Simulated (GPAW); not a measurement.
TeAs: electron localisation function with LDA

TeAs:

```
Te As
1.0
     0.00000    2.96767    2.96767
     2.96767    0.00000    2.96767
     2.96767    2.96767    0.00000
Te As
1 1
Direct
  0.50000 0.50000 0.50000
  0.00000 0.00000 0.00000
```

The cell comes from a database or a generator and needn't be the stable form of this composition.

```json
{"Program": "GPAW 26.7.0", "Task": "electron localisation function", "Functional": "LDA", "Potentials or basis": "the program's PAW data sets (release 1.2.1) made for this functional, other valence", "Cutoff": "600 eV", "Basis": "pw", "k mesh": "8 × 8 × 8", "Occupations": "fermi-dirac, width 0.05 eV", "Spin": "no spin polarisation", "Maxiter": "150", "Data set": "Te 16"}
```

* Pressure: -5.8 GPa
* Band gap on the k mesh: none (metal or under the smearing width)

Levels at points of the mesh, in eV from the Fermi level:
| k point | band 6 | band 7 | band 8 | band 9 | band 10 | band 11 | band 12 | band 13 | band 14 |
| --- | --- | --- | --- | --- | --- | --- | --- | --- | --- |
| (0.00, 0.00, 0.00) | -14.12 | -7.05 | -2.44 | -2.44 | -2.44 | 2.43 | 2.43 | 2.43 | 4.91 |
| (0.50, 0.50, 0.00) | -11.89 | -9.49 | -6.30 | -4.28 | -4.28 | 2.14 | 4.13 | 4.13 | 5.70 |
| (0.50, 0.50, 0.50) | -11.78 | -11.22 | -1.57 | -1.57 | -1.22 | -1.17 | -1.17 | -0.52 | 8.32 |

It took 15 s on 1 thread of Arm Neoverse V1 (shared host), peak memory 0.16 GiB.

The run has no spin-orbit coupling, so splittings on Te are missing.
